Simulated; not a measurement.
**C₂H₆AlF: trial inputs and their diagnosis**

3 inputs were typed for C₂H₆AlF. Each is run as it stands; the log then has to tell whether the result can be used.

The runs use an electronic-structure code, Gaussian basis; the settings change from run to run.

### 1 The relaxed structure

The geometry comes from an earlier relaxation with PBE0-D4 in a triple-zeta def2 set; it is a stationary point, not always the lowest conformer.

10 atoms, charge 0, spin multiplicity 1.

Atoms are counted from 1 here; the program's logs count them from 0.

Bond lengths: F1–Al4 1.668 Å, C2–C3 1.338 Å, C2–H5 1.086 Å, C2–H6 1.084 Å, C3–H7 1.086 Å, C3–H8 1.084 Å, Al4–H9 1.586 Å, Al4–H10 1.586 Å. Angles: C3–C2–H5 121.3°, C3–C2–H6 121.7°, H5–C2–H6 117.0°, C2–C3–H7 121.3°, C2–C3–H8 121.7°, H7–C3–H8 117.0°, F1–Al4–H9 116.7°, F1–Al4–H10 116.7°, H9–Al4–H10 121.9°.

### 2 Try 1

in.yaml reads:

```yaml
crystal:
  periodic: [false, false, false]
  atoms:
    - {symbol: F, position_ang: [0.118910, 1.379842, -1.754856]}
    - {symbol: C, position_ang: [-0.487460, 0.260282, 1.079452]}
    - {symbol: C, position_ang: [0.804577, -0.047698, 0.919433]}
    - {symbol: Al, position_ang: [-0.208013, -0.207290, -1.358159]}
    - {symbol: H, position_ang: [-0.858167, 1.260589, 0.878226]}
    - {symbol: H, position_ang: [-1.204188, -0.465063, 1.446613]}
    - {symbol: H, position_ang: [1.523723, 0.692963, 0.583626]}
    - {symbol: H, position_ang: [1.187221, -1.035149, 1.150091]}
    - {symbol: H, position_ang: [0.942484, -1.262142, -1.636637]}
    - {symbol: H, position_ang: [-1.735888, -0.627536, -1.304691]}
basis:
  gaussian: {orbitals: def2-SVPD}
magnetization: {spin_polarized: true, initial_magnetization: 2}
hamiltonian: {xc: {name: TPSS}, dispersion: d3bjatm}
accuracy: high
output: {forces: true}
```

Run with:

```sh
$ dft run in.yaml --threads 2 --pin off --events-out ev --progress --plain --max-ram 4352MiB
```

What it wrote:

```text
Error: YAML parse error: error: line 17 column 19: hamiltonian.xc: no functional is named "TPSS"; the names, which are not case-sensitive, are SVWN5, SPW92, PBE, PBE0, PBEsol, revPBE, revPBE0, RPBE, rPW86-PBE, HSE06, wPBEh, LC-wPBE, HISS, HF, BLYP, B3LYP, B3LYP5, BHLYP, CAM-B3LYP, r2SCAN, r2SCANh, r2SCAN0, r2SCAN50, B97, wB97, wB97X, wB97X-V, B97M-V, wB97M-V, B2PLYP, B2GP-PLYP, PBE0-DH, PBE-QIDH
  --> <input>:17:19
   |
15 |   gaussian: {orbitals: def2-SVPD}
16 | magnetization: {spin_polarized: true, initial_magnetization: 2}
17 | hamiltonian: {xc: {name: TPSS}, dispersion: d3bjatm}
   |                   ^ hamiltonian.xc: no functional is named "TPSS"; the names, which are not case-sensitive, are SVWN5, SPW92, PBE, PBE0, PBEsol, revPBE, revPBE0, RPBE, rPW86-PBE, HSE06, wPBEh, LC-wPBE, HISS, HF, BLYP, B3LYP, B3LYP5, BHLYP, CAM-B3LYP, r2SCAN, r2SCANh, r2SCAN0, r2SCAN50, B97, wB97, wB97X, wB97X-V, B97M-V, wB97M-V, B2PLYP, B2GP-PLYP, PBE0-DH, PBE-QIDH
18 | accuracy: high
19 | output: {forces: true}
   |
```

Run time: 0.05 s. Hardware: 2 threads of Arm Neoverse V1, shared host.

What is wrong: Refused before any calculation. The method's name isn't one that the program takes here. It also asks for charge 0 and multiplicity 3, another species or state than the molecule above. Fix: name a functional that the program knows, and set charge and spin to those of the species named.

### 3 Try 2

in.yaml reads:

```yaml
crystal:
  periodic: [false, false, false]
  atoms:
    - {symbol: F, position_ang: [0.118910, 1.379842, -1.754856]}
    - {symbol: C, position_ang: [-0.487460, 0.260282, 1.079452]}
    - {symbol: C, position_ang: [0.804577, -0.047698, 0.919433]}
    - {symbol: Al, position_ang: [-0.208013, -0.207290, -1.358159]}
    - {symbol: H, position_ang: [-0.858167, 1.260589, 0.878226]}
    - {symbol: H, position_ang: [-1.204188, -0.465063, 1.446613]}
    - {symbol: H, position_ang: [1.523723, 0.692963, 0.583626]}
    - {symbol: H, position_ang: [1.187221, -1.035149, 1.150091]}
    - {symbol: H, position_ang: [0.942484, -1.262142, -1.636637]}
    - {symbol: H, position_ang: [-1.735888, -0.627536, -1.304691]}
basis:
  gaussian: {orbitals: aug-cc-pVDZ}
magnetization: {spin_polarized: true, initial_magnetization: 1}
hamiltonian: {xc: {name: SVWN5}}
```

Same command.

What it wrote:

```text
Error: a molecule whose nuclei and cores have a total charge of 40 cannot have a net charge of 0 together with 1 unpaired electrons
```

It took 0.05 s on 2 threads of Arm Neoverse V1, shared host.

Diagnosis: The program refused the input. The number of unpaired electrons doesn't fit the electron count. Fix: make charge and initial_magnetization agree: an even electron count takes an even number of unpaired electrons.

### 4 Try 3

in.yaml reads:

```yaml
crystal:
  periodic: [false, false, false]
  atoms:
    - {symbol: F, position_ang: [0.143901, 1.321494, -1.862026]}
    - {symbol: C, position_ang: [-0.433631, 0.208023, 1.146682]}
    - {symbol: C, position_ang: [0.636371, 0.082188, 0.944323]}
    - {symbol: Al, position_ang: [-0.119175, -0.194146, -1.424387]}
    - {symbol: H, position_ang: [-0.911344, 1.160595, 0.932603]}
    - {symbol: H, position_ang: [-1.218474, -0.576767, 1.341992]}
    - {symbol: H, position_ang: [1.516789, 0.715992, 0.493261]}
    - {symbol: H, position_ang: [1.277108, -1.041163, 1.144877]}
    - {symbol: H, position_ang: [0.921366, -1.252891, -1.599095]}
    - {symbol: H, position_ang: [-1.880887, -0.577358, -1.288216]}
basis:
  gaussian: {orbitals: cc-pVTZ-PP}
hamiltonian: {xc: {name: r2SCANh}, dispersion: d4}
output: {forces: true}
```

Same command.

What it wrote:

```text
Functional definition: r2SCANh
  name "r2SCANh"
  cite "Bursch, Neugebauer, Ehlert & Grimme, J. Chem. Phys. 156, 134105 (2022) doi:10.1063/5.0086040"
  cite "Furness, Kaplan, Ning, Perdew & Sun, J. Phys. Chem. Lett. 11, 8208 (2020) doi:10.1021/acs.jpclett.0c02405"
  cite "Furness, Kaplan, Ning, Perdew & Sun, J. Phys. Chem. Lett. 11, 9248 (2020) doi:10.1021/acs.jpclett.0c03077"
  parent r2scan
  parameter a = 0.1
  parameter k0 = 0.174
  parameter k1 = 0.065
  parameter a1 = 4.9479
  exchange = (1 - a)*r2scan_x(k0 = k0, k1 = k1, a1 = a1) + a*exact_x
  correlation = r2scan_c
Error: <dir> the basis set cc-pVTZ-PP has no functions for F
```

Run time: 0.3 s. Hardware: 2 threads of Arm Neoverse V1, shared host.

Diagnosis: Refused before any calculation. The basis set is misnamed or doesn't suit the job. Its coordinates are also moved off the relaxed structure. Fix: name an orbital basis set that the library holds for every element here.

### 5 Summary

```
try               level    ended                                                            cause    time
  1      TPSS/def2-SVPD  refused          the method's name isn't one that the program takes here  0.05 s
  2   SVWN5/aug-cc-pVDZ  refused  the number of unpaired electrons doesn't fit the electron count  0.05 s
  3  r2SCANh/cc-pVTZ-PP  refused                the basis set is misnamed or doesn't suit the job   0.3 s
```

In words: 3 refused. A refusal costs next to no computing time.
